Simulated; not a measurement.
# Hf2Ni: other elements on the same sites, part 2 of 3

The structure type of Hf2Ni is kept and its elements are changed: Hf → Ir. Wanted are volume, gap and formation energy of each.

DFT PBEsol, scalar-relativistic, plane waves, PAW. The steps go on from the part before.

**4. Rough relaxation on the coarse mesh (NiIr2)**

Input file input.yaml:

```yaml
crystal:
  lattice:
    - [-2.8552902567, 2.8552902567, 2.313056707]
    - [2.8552902567, -2.8552902567, 2.313056707]
    - [2.8552902567, 2.8552902567, -2.313056707]
  atoms:
    - { symbol: Ir, position: [0.6637845046, 0.1637845046, 0.8275690092] }
    - { symbol: Ir, position: [0.1637845046, 0.3362154954, 0.5] }
    - { symbol: Ir, position: [0.3362154954, 0.8362154954, 0.1724309908] }
    - { symbol: Ir, position: [0.8362154954, 0.6637845046, 0.5] }
    - { symbol: Ni, position: [0.25, 0.25, 0.0] }
    - { symbol: Ni, position: [0.75, 0.75, 0.0] }
basis:
  ecutwfc: 420
kpoints:
  mp_grid: { grid: [6, 6, 6] }
hamiltonian:
  xc: pbesol
scf:
  occupations: { method: gaussian, width: 0.1 }
output:
  forces: true
  stress: true
  eigenvalues: true
relax:
  adjacent_minimum: "off"
  f_tol: 0.05
  max_steps: 60
  cell: { stress_tol: 0.5 }
```

On the command line:

```
$ dft run input.yaml --threads 1 --pin off --max-ram 2560MiB --backend cpu --events-out ev --progress --plain --runs-dir out
```

The program printed:

```text
Warning: RAYON_NUM_THREADS=1 ignored (pool sized by the plan → 1); use --threads N
Engine: dft, x86_64-unknown-linux-gnu
Pseudopotentials: kind: paw
Pseudopotential: Ir, paw, valence charge 17, recommended cutoff 420 eV (normal), Ir.paw
Pseudopotential: Ni, paw, valence charge 18, recommended cutoff 420 eV (normal), Ni.paw
Functional definition: PBEsol
  exchange = pbesol_x
  correlation = pbesol_c
Crystal: 6 atoms, lattice volume = 75.430 Å³
Basis set: ecut = 420 eV, 1487 PW (Γ), exchange–correlation on 64×64×64 points (8 copies of the dense FFT grid, shifted against one another)
Bands: 63, of which v1, the nominal top of the filled ones, is band 52 counted from 1 (51 counted from 0)
Symmetry: 16 space group operations
Space group: I4/mcm (ITA 140), of the structure as read, at distance tolerance 4.2e-5 Å
k-points: 30 of 216
Non-local potential: Ir, projectors of the file, l = 0: 3, l = 1: 2, l = 2: 2, l = 3: 1
Non-local potential: Ni, projectors of the file, l = 0: 3, l = 1: 2, l = 2: 3, l = 3: 1
PAW form: soft (Blöchl's): semilocal exchange-correlation on the pseudo side does not see the compensation charge
PAW frozen core: Ir, regenerated for the run's functional, and the local potential with it (the file was generated under x = pbe(κ = 0.804, μ = 0.2195149727645171), c = pbe(β = 0.06672455060314922))
PAW frozen core: Ni, regenerated for the run's functional, and the local potential with it (the file was generated under x = pbe(κ = 0.804, μ = 0.2195149727645171), c = pbe(β = 0.06672455060314922))
PAW one-centre angular grid: Ir, 590 points (default); XC on 64 Gauss nodes
PAW one-centre angular grid: Ni, 590 points (default); XC on 64 Gauss nodes
Initial density: superposition of atomic densities (neutral atoms: chi_scale 0, normalization atom), corrected by the library's trained network
Initial wavefunctions: pseudopotential atomic-orbital guess
Functional: x = pbesol(κ = 0.804, μ = 0.12345679012345678), c = pbesol(β = 0.046)
SCF iter   1: F=—  HF=-58803.595714 eV  |F-HF|=—  |Δ(HF+E_count)|=         —  Δρ=1.58e-2  dr2=1.76e-1  ethr=1.77e-3  ⟨swp⟩=5.3  Hψ=6223  notcnv=0  defer=28
preconditioner: auto → Kerker (q_TF=auto, 2.878 Å⁻¹)  [metal: Δε(μ)=0.005 eV  Ē_g=7.669 eV  σ=0.100 eV  W_gap=0.03  n_scr=34 (ndim 8)  ℏωp=32.0 eV  f_vac=0.000  D(μ)=8.69/eV (n_scr^D=122)]
SCF iter   2: F=—  HF=-58803.581422 eV  |F-HF|=—  |Δ(HF+E_count)|=   1.43e-2  Δρ=6.22e-3  dr2=3.78e-2  ethr=1.69e-4  ⟨swp⟩=1.0  Hψ=2190  notcnv=0  defer=30
SCF iter   3: F=—  HF=-58803.577702 eV  |F-HF|=—  |Δ(HF+E_count)|=   3.72e-3  Δρ=1.38e-3  dr2=2.18e-3  ethr=3.64e-5  ⟨swp⟩=1.1  Hψ=1956  notcnv=0  defer=30
SCF iter   4: F=—  HF=-58803.577575 eV  |F-HF|=—  |Δ(HF+E_count)|=   1.27e-4  Δρ=4.68e-4  dr2=7.05e-5  ethr=2.09e-6  ⟨swp⟩=1.7  Hψ=2179  notcnv=0  defer=30
SCF iter   5: F=—  HF=-58803.577543 eV  |F-HF|=—  |Δ(HF+E_count)|=   3.20e-5  Δρ=1.90e-4  dr2=3.30e-5  ethr=6.78e-8  ⟨swp⟩=2.0  Hψ=3226  notcnv=0  defer=30
SCF iter   6: F=—  HF=-58803.577541 eV  |F-HF|=—  |Δ(HF+E_count)|=   2.52e-6  Δρ=4.08e-5  dr2=1.65e-6  ethr=3.18e-8  ⟨swp⟩=1.0  Hψ=1824  notcnv=0  defer=30
SCF iter   7: F=-58803.577541 eV  HF=-58803.577541 eV  |F-HF|=1.34e-8  |Δ(HF+E_count)|=   2.41e-7  Δρ=1.03e-5  dr2=3.32e-8  ethr=9.62e-11  ⟨swp⟩=7.8  Hψ=8442  notcnv=0
SCF 1 converged in 7 iterations: F = -58803.577541 eV  dr2 = 3.32e-8
relax step   1: F+E_penalty+E_count = -58803.57754053 eV  Δ(F+E_penalty+E_count) = +0.000e0 eV  max|allowed force component| = 9.487e-1 eV/Å  Δτ_max = 0.0000 Å  P = +14.952 GPa  Ω = 75.430 Å³  (7 SCF iters, dr2 threshold 1.00e-7 eV, accepted)
Crystal: 6 atoms, lattice volume = 78.729 Å³
Basis set: ecut = 420 eV, 1535 PW (Γ), exchange–correlation on 64×64×64 points (8 copies of the dense FFT grid, shifted against one another)
Initial density: handed on by an earlier stage of this run
Initial wavefunctions: those handed on with the density
iter 1 solved again at ethr=6.72e-4 eV; its pass at ethr=3.10e-3 eV (dr2=6.99e-1 eV) is discarded
SCF iter   1: F=—  HF=-58804.004042 eV  |F-HF|=—  |Δ(HF+E_count)|=         —  Δρ=2.77e-2  dr2=6.95e-1  ethr=6.72e-4  ⟨swp⟩=1.7  Hψ=7853  notcnv=0
preconditioner: auto → Kerker (q_TF=auto, 2.858 Å⁻¹)  [metal: Δε(μ)=0.020 eV  Ē_g=7.202 eV  σ=0.100 eV  W_gap=0.11  n_scr=34 (ndim 8)  ℏωp=31.3 eV  f_vac=0.000  D(μ)=11.92/eV (n_scr^D=182)]
SCF iter   2: F=—  HF=-58803.972480 eV  |F-HF|=—  |Δ(HF+E_count)|=   3.16e-2  Δρ=1.26e-2  dr2=1.83e-1  ethr=6.68e-4  ⟨swp⟩=1.2  Hψ=1896  notcnv=0
SCF iter   3: F=—  HF=-58803.957778 eV  |F-HF|=—  |Δ(HF+E_count)|=   1.47e-2  Δρ=3.77e-3  dr2=1.85e-2  ethr=1.76e-4  ⟨swp⟩=1.0  Hψ=1890  notcnv=0
SCF iter   4: F=—  HF=-58803.956340 eV  |F-HF|=—  |Δ(HF+E_count)|=   1.44e-3  Δρ=1.04e-3  dr2=4.37e-4  ethr=1.78e-5  ⟨swp⟩=1.0  Hψ=1890  notcnv=0
SCF iter   5: F=—  HF=-58803.956223 eV  |F-HF|=—  |Δ(HF+E_count)|=   1.18e-4  Δρ=2.47e-4  dr2=1.45e-5  ethr=4.20e-7  ⟨swp⟩=2.0  Hψ=3210  notcnv=0
SCF iter   6: F=—  HF=-58803.956219 eV  |F-HF|=—  |Δ(HF+E_count)|=   3.99e-6  Δρ=1.09e-4  dr2=5.26e-6  ethr=1.39e-8  ⟨swp⟩=2.0  Hψ=3419  notcnv=0
SCF iter   7: F=-58803.956218 eV  HF=-58803.956218 eV  |F-HF|=1.34e-7  |Δ(HF+E_count)|=   9.24e-7  Δρ=1.89e-5  dr2=1.80e-7  ethr=5.77e-10  ⟨swp⟩=4.0  Hψ=7457  notcnv=0
SCF 2 converged in 7 iterations: F = -58803.956218 eV  dr2 = 1.80e-7
relax step   2: F+E_penalty+E_count = -58803.95621755 eV  Δ(F+E_penalty+E_count) = -3.787e-1 eV  max|allowed force component| = 2.205e-1 eV/Å  Δτ_max = 0.0693 Å  P = -1.103 GPa  Ω = 78.729 Å³  energy of the carried Pulay correction = -1.532e-3 eV  (7 SCF iters, dr2 threshold 6.00e-7 eV, accepted)
Crystal: 6 atoms, lattice volume = 78.406 Å³
Basis set: ecut = 420 eV, 1519 PW (Γ), exchange–correlation on 64×64×64 points (8 copies of the dense FFT grid, shifted against one another)
iter 1 solved again at ethr=6.09e-5 eV; its pass at ethr=3.10e-3 eV (dr2=6.33e-2 eV) is discarded
SCF iter   1: F=—  HF=-58804.021784 eV  |F-HF|=—  |Δ(HF+E_count)|=         —  Δρ=1.06e-2  dr2=5.83e-2  ethr=6.09e-5  ⟨swp⟩=1.9  Hψ=8003  notcnv=0
preconditioner: auto → Kerker (q_TF=auto, 2.860 Å⁻¹)  [metal: Δε(μ)=0.012 eV  Ē_g=7.263 eV  σ=0.100 eV  W_gap=0.07  n_scr=34 (ndim 8)  ℏωp=31.4 eV  f_vac=0.000  D(μ)=11.44/eV (n_scr^D=174)]
SCF iter   2: F=—  HF=-58804.016682 eV  |F-HF|=—  |Δ(HF+E_count)|=   5.10e-3  Δρ=4.29e-3  dr2=9.56e-3  ethr=5.61e-5  ⟨swp⟩=1.0  Hψ=1890  notcnv=0
SCF iter   3: F=—  HF=-58804.015233 eV  |F-HF|=—  |Δ(HF+E_count)|=   1.45e-3  Δρ=8.89e-4  dr2=5.73e-4  ethr=9.19e-6  ⟨swp⟩=1.2  Hψ=1924  notcnv=0
SCF iter   4: F=—  HF=-58804.015124 eV  |F-HF|=—  |Δ(HF+E_count)|=   1.09e-4  Δρ=3.72e-4  dr2=9.08e-5  ethr=5.51e-7  ⟨swp⟩=2.2  Hψ=2883  notcnv=0
SCF iter   5: F=—  HF=-58804.015111 eV  |F-HF|=—  |Δ(HF+E_count)|=   1.24e-5  Δρ=8.75e-5  dr2=3.59e-6  ethr=8.73e-8  ⟨swp⟩=1.7  Hψ=2161  notcnv=0
SCF iter   6: F=-58804.015110 eV  HF=-58804.015110 eV  |F-HF|=2.41e-7  |Δ(HF+E_count)|=   1.20e-6  Δρ=2.87e-5  dr2=2.54e-7  ethr=5.77e-10  ⟨swp⟩=6.4  Hψ=7989  notcnv=0
SCF 3 converged in 6 iterations: F = -58804.015110 eV  dr2 = 2.54e-7
relax step   3: F+E_penalty+E_count = -58804.01510998 eV  Δ(F+E_penalty+E_count) = -5.889e-2 eV  max|allowed force component| = 1.196e-1 eV/Å  Δτ_max = 0.0353 Å  P = +0.612 GPa  Ω = 78.406 Å³  energy of the carried Pulay correction = -1.385e-3 eV  (6 SCF iters, dr2 threshold 6.00e-7 eV, accepted)
[... 12 lines left out ...]
relax step   4: F+E_penalty+E_count = -58804.10694735 eV  Δ(F+E_penalty+E_count) = -9.184e-2 eV  max|allowed force component| = 3.286e-1 eV/Å  Δτ_max = 0.0309 Å  P = +1.680 GPa  Ω = 78.280 Å³  energy of the carried Pulay correction = -1.328e-3 eV  (7 SCF iters, dr2 threshold 6.00e-7 eV, accepted)
[... 11 lines left out ...]
relax step   5: F+E_penalty+E_count = -58804.12727205 eV  Δ(F+E_penalty+E_count) = -2.032e-2 eV  max|allowed force component| = 8.427e-2 eV/Å  Δτ_max = 0.0124 Å  P = +0.281 GPa  Ω = 78.492 Å³  energy of the carried Pulay correction = -1.425e-3 eV  (6 SCF iters, dr2 threshold 6.00e-7 eV, accepted)
[... 12 lines left out ...]
relax step   6: F+E_penalty+E_count = -58804.13097348 eV  Δ(F+E_penalty+E_count) = -3.701e-3 eV  max|allowed force component| = 1.261e-3 eV/Å  Δτ_max = 0.0017 Å  P = -0.161 GPa  Ω = 78.604 Å³  energy of the carried Pulay correction = -1.476e-3 eV  (6 SCF iters, dr2 threshold 6.00e-7 eV, accepted)
Initial wavefunctions: pseudopotential atomic-orbital guess (no wavefunctions were taken with the density)
iter 1 solved again at ethr=1.37e-7 eV; its pass at ethr=3.10e-3 eV (dr2=1.43e-4 eV) is discarded
SCF iter   1: F=—  HF=-58804.132362 eV  |F-HF|=—  |Δ(HF+E_count)|=         —  Δρ=1.08e-3  dr2=2.39e-5  ethr=1.37e-7  ⟨swp⟩=3.0  Hψ=11294  notcnv=0
preconditioner: auto → Kerker (q_TF=auto, 2.859 Å⁻¹)  [metal: Δε(μ)=0.013 eV  Ē_g=7.275 eV  σ=0.100 eV  W_gap=0.07  n_scr=32 (ndim 8)  ℏωp=31.3 eV  f_vac=0.000  D(μ)=9.85/eV (n_scr^D=150)]
SCF iter   2: F=—  HF=-58804.132649 eV  |F-HF|=—  |Δ(HF+E_count)|=   2.87e-4  Δρ=5.67e-4  dr2=1.45e-5  ethr=2.30e-8  ⟨swp⟩=1.0  Hψ=1891  notcnv=0
SCF iter   3: F=—  HF=-58804.132744 eV  |F-HF|=—  |Δ(HF+E_count)|=   9.48e-5  Δρ=8.16e-5  dr2=2.44e-7  ethr=1.40e-8  ⟨swp⟩=1.0  Hψ=1890  notcnv=0
SCF iter   4: F=—  HF=-58804.132740 eV  |F-HF|=—  |Δ(HF+E_count)|=   3.39e-6  Δρ=8.73e-6  dr2=1.12e-8  ethr=2.35e-10  ⟨swp⟩=2.0  Hψ=3414  notcnv=0
SCF iter   5: F=—  HF=-58804.132740 eV  |F-HF|=—  |Δ(HF+E_count)|=   9.78e-9  Δρ=7.13e-6  dr2=3.41e-8  ethr=1.07e-11  ⟨swp⟩=2.0  Hψ=3445  notcnv=0
SCF iter   6: F=-58804.132740 eV  HF=-58804.132740 eV  |F-HF|=5.77e-9  |Δ(HF+E_count)|=  3.35e-10  Δρ=2.66e-6  dr2=5.21e-9  ethr=5.77e-12  ⟨swp⟩=2.8  Hψ=5839  notcnv=0
SCF 7 converged in 6 iterations: F = -58804.132740 eV  dr2 = 5.21e-9
relax step   7: F+E_penalty+E_count = -58804.13274039 eV  Δ(F+E_penalty+E_count) = -1.767e-3 eV  max|allowed force component| = 1.273e-3 eV/Å  Δτ_max = 0.0000 Å  P = -0.104 GPa  Ω = 78.604 Å³  stress off target by 2.22e-1 GPa  SCF on the basis re-selected at this cell (its energy is not comparable with the rows above)  (6 SCF iters)
basis re-selected at this cell: Δ(F+E_penalty+E_count) = -1.767e-3 eV, ΔP = +0.057 GPa vs the last step (what re-selecting the basis moved, of the pressure what is left beyond the Pulay correction that the steps carried, after the strain that the cell walked since its last selection, with what the two solves' SCF thresholds leave and, on support functions, any second-order correction that the steps lacked; it is no measure of the basis error at this ecutwfc). This SCF's stress stands 2.22e-1 GPa from its target on what of the cell is left free (relax.cell.stress_tol is 5.00e-1 GPa) and its largest allowed force component is 1.27e-3 eV/Å (relax.f_tol is 5.00e-2 eV/Å): within both
SCF converged after 6 iterations
Free energy (F): -58804.132740 eV
Harris-Foulkes:  -58804.132740 eV  (|F-HF|=5.77e-9)
Internal energy: -58804.083500 eV  (E = F + TS)
E sigma→0 (E₀):  -58804.108120 eV
Entropy (-TS):   -0.049241 eV (-8.207 meV/atom)
Fermi energy:    23.426528 eV
--- Per-component energies (eV) ---
  E_band       = -870.122577
  E_kinetic    = 3058.500495
  E_local      = -11878.675614  (includes V_loc(G=0)·N_el)
  E_nonlocal   = 1577.480221
  E_hartree    = 4885.350782
  E_xc         = -1234.998279
  E_vxc        = -1417.512970  (∫ρ·V_xc dr)
  E_paw        = -39542.604497  (= ΣΔE_a)
  E_vpaw       = -1980.610251  (= ΣTr[D̂ρ^β])
  E_aug_tail   = 0.001256  (compensation charges beyond the density's cutoff)
  E_ewald      = -15670.593581
  E_core_change = 1.455717  (= ΣΔE_core)
  E_smearing   = -0.049241  (= −TS)
  E_closure    = 0.000000  (closes the sum)
  Σ components = -58804.132740   (vs F -58804.132740, Δ=0.00e0)
--- Forces (eV/Å), atoms counted from 1 ---
  atom   1  Ir     0.00127310     0.00127310     0.00000000
  atom   2  Ir    -0.00127310     0.00127310     0.00000000
  atom   3  Ir    -0.00127310    -0.00127310     0.00000000
  atom   4  Ir     0.00127310    -0.00127310     0.00000000
  atom   5  Ni     0.00000000     0.00000000     0.00000000
  atom   6  Ni     0.00000000     0.00000000     0.00000000
  max |Σ_I F_I| component: 1.73e-17 eV/Å
--- Stress (GPa, compression-positive) ---
       -0.044396       0.000000       0.000000
        0.000000      -0.044396       0.000000
        0.000000       0.000000      -0.222345
  P = ⅓ Tr σ = -0.1037 GPa (-1.037 kbar)
--- Band table (eV; the first three rows and the last of 30) ---
  k-point 0: bands = ["-79.8471", "-79.7877", "-69.2791", "-69.2498", "-69.2192", "-69.2192", "-40.6569", "-40.3775", "-40.3775", "-40.3270", "-40.3270", "-40.1975", "-26.4716", "-26.3902", "-26.1699", "-26.1517", "-26.1517", "-26.0658", "-26.0658", "-26.0097", "-25.9267", "-25.8708", "-25.8708", "-25.8561", "12.8568", "16.9681", "17.2000", "17.4180", "17.4180", "17.9837", "18.2584", "19.0141", "19.0141", "19.3908", "19.7678", "19.7678", "19.8386", "19.8761", "19.8761", "20.4220", "20.4220", "20.4295", "20.6019", "20.6995", "21.4177", "21.4467", "21.6633", "21.7376", "22.6981", "22.6981", "23.5125", "23.5125", "23.6923", "23.8605", "24.0717", "27.3094", "27.3094", "27.4462", "27.7696", "28.3311", "31.3779", "31.3779", "31.4844"]
  k-point 1: bands = ["-79.8471", "-79.7877", "-69.2774", "-69.2489", "-69.2218", "-69.2192", "-40.6568", "-40.3776", "-40.3772", "-40.3270", "-40.3269", "-40.1975", "-26.4669", "-26.3743", "-26.2277", "-26.1522", "-26.0844", "-26.0633", "-26.0620", "-26.0137", "-25.9255", "-25.8973", "-25.8706", "-25.8652", "13.1644", "16.7719", "17.1330", "17.5139", "17.5621", "17.8113", "17.9775", "18.6624", "18.7738", "19.4577", "19.5650", "19.7939", "19.8595", "19.9101", "20.0035", "20.1614", "20.1897", "20.8251", "21.0226", "21.0787", "21.4564", "21.5192", "21.7831", "21.8234", "22.6036", "22.6491", "23.4028", "23.6307", "23.7173", "23.9667", "24.0489", "25.5868", "26.8915", "27.7181", "27.9353", "29.8663", "30.2309", "31.4686", "31.6991"]
  k-point 2: bands = ["-79.8471", "-79.7877", "-69.2739", "-69.2457", "-69.2287", "-69.2192", "-40.6566", "-40.3777", "-40.3766", "-40.3270", "-40.3267", "-40.1975", "-26.4612", "-26.3296", "-26.2728", "-26.1531", "-26.0552", "-26.0546", "-26.0251", "-26.0120", "-25.9591", "-25.9225", "-25.8918", "-25.8705", "14.0238", "16.4268", "16.7658", "17.4386", "17.5636", "17.5917", "17.6191", "18.6729", "18.6735", "19.1876", "19.2832", "19.5174", "19.6557", "19.6678", "19.7639", "20.6124", "20.8722", "20.9265", "21.0480", "21.2710", "21.6196", "21.7060", "22.2795", "22.4561", "22.5277", "22.5763", "23.0829", "23.7005", "23.7435", "23.9554", "24.2333", "24.3013", "26.8690", "27.6178", "27.6686", "28.6929", "31.0659", "31.6256", "31.7333"]
  k-point 29: bands = ["-79.8471", "-79.7877", "-69.2606", "-69.2372", "-69.2349", "-69.2349", "-40.6561", "-40.3766", "-40.3766", "-40.3266", "-40.3266", "-40.1975", "-26.4131", "-26.3619", "-26.2423", "-26.0886", "-26.0352", "-26.0189", "-26.0189", "-25.9951", "-25.9951", "-25.9665", "-25.9665", "-25.9160", "16.5192", "16.5319", "16.5319", "16.8608", "16.9549", "17.0450", "18.2768", "18.7029", "18.7029", "18.7679", "18.7773", "19.0181", "19.0181", "19.0294", "19.8477", "20.1778", "21.0137", "21.0258", "21.0258", "21.3236", "22.5081", "22.5081", "22.5760", "22.9133", "22.9133", "23.1586", "23.5387", "23.6607", "23.8488", "23.8488", "23.9573", "23.9573", "24.1210", "24.1213", "25.5349", "28.0936", "34.3572", "34.6116", "35.2267"]
--- Relaxed structure (6 steps of the walk, 6 accepted, 1 SCFs on fresh bases) ---
  F+E_penalty+E_count = -58804.13274039 eV   max|allowed force component| = 1.273e-3 eV/Å   (the final SCF, on the basis selected at the relaxed cell)
  cell:  # Å, volume = 78.6042 Å³
    - [-3.00329085633791, 3.00329085633791, 2.178667653621692]
    - [3.00329085633791, -3.00329085633791, 2.178667653621692]
    - [3.00329085633791, 3.00329085633791, -2.178667653621692]
  atoms:
    - { symbol: Ir, position: [0.6483219808835866, 0.14832198088358667, 0.7966439617671732] }
    - { symbol: Ir, position: [0.14832198088358667, 0.35167801911641333, 0.5] }
    - { symbol: Ir, position: [0.3516780191164134, 0.8516780191164133, 0.20335603823282672] }
    - { symbol: Ir, position: [0.8516780191164134, 0.6483219808835868, 0.5] }
    - { symbol: Ni, position: [0.25, 0.25, -4.050314375584614e-19] }
    - { symbol: Ni, position: [0.75, 0.75, -4.0503143755846038e-19] }
```

Run time: 40 s. Hardware: 1 thread of Oxide Virtual Turin-like (Zen 5), shared host; peak memory 0.47 GiB.

Relaxation path:

| step | energy from step 1 (eV/cell) | largest force component (eV/Å) | pressure (GPa) | volume (Å³) |
| --- | --- | --- | --- | --- |
| 1 | 0.0000 | 0.9487 | 14.95 | 75.43 |
| 2 | -0.3787 | 0.2205 | -1.10 | 78.73 |
| 3 | -0.4376 | 0.1196 | 0.61 | 78.41 |
| 4 | -0.5294 | 0.3286 | 1.68 | 78.28 |
| 5 | -0.5497 | 0.0843 | 0.28 | 78.49 |
| 6 | -0.5534 | 0.0013 | -0.16 | 78.60 |
| 7 | -0.5552 | 0.0013 | -0.10 | 78.60 |

Step 1 is the start. Step 7 repeats the geometry before it on a plane-wave basis chosen anew for that cell, so its energy need not be comparable with the rows above.

Lengths and angles in the start's conventional setting:

|  | before | after | change |
| --- | --- | --- | --- |
| a (Å) | 5.711 | 6.007 | +5.2 % |
| b (Å) | 5.711 | 6.007 | +5.2 % |
| c (Å) | 4.626 | 4.357 | -5.8 % |
| volume (Å³/atom) | 12.57 | 13.10 | +4.2 % |
| shortest distance (Å) | 2.313 | 2.179 | -5.8 % |
| space group (0.01 Å) | I4/mcm | I4/mcm | same |

Forces and stress were held to the start's 16 operations: a distortion of lower symmetry was not tested.

(Part 2 of 3 ends here.)
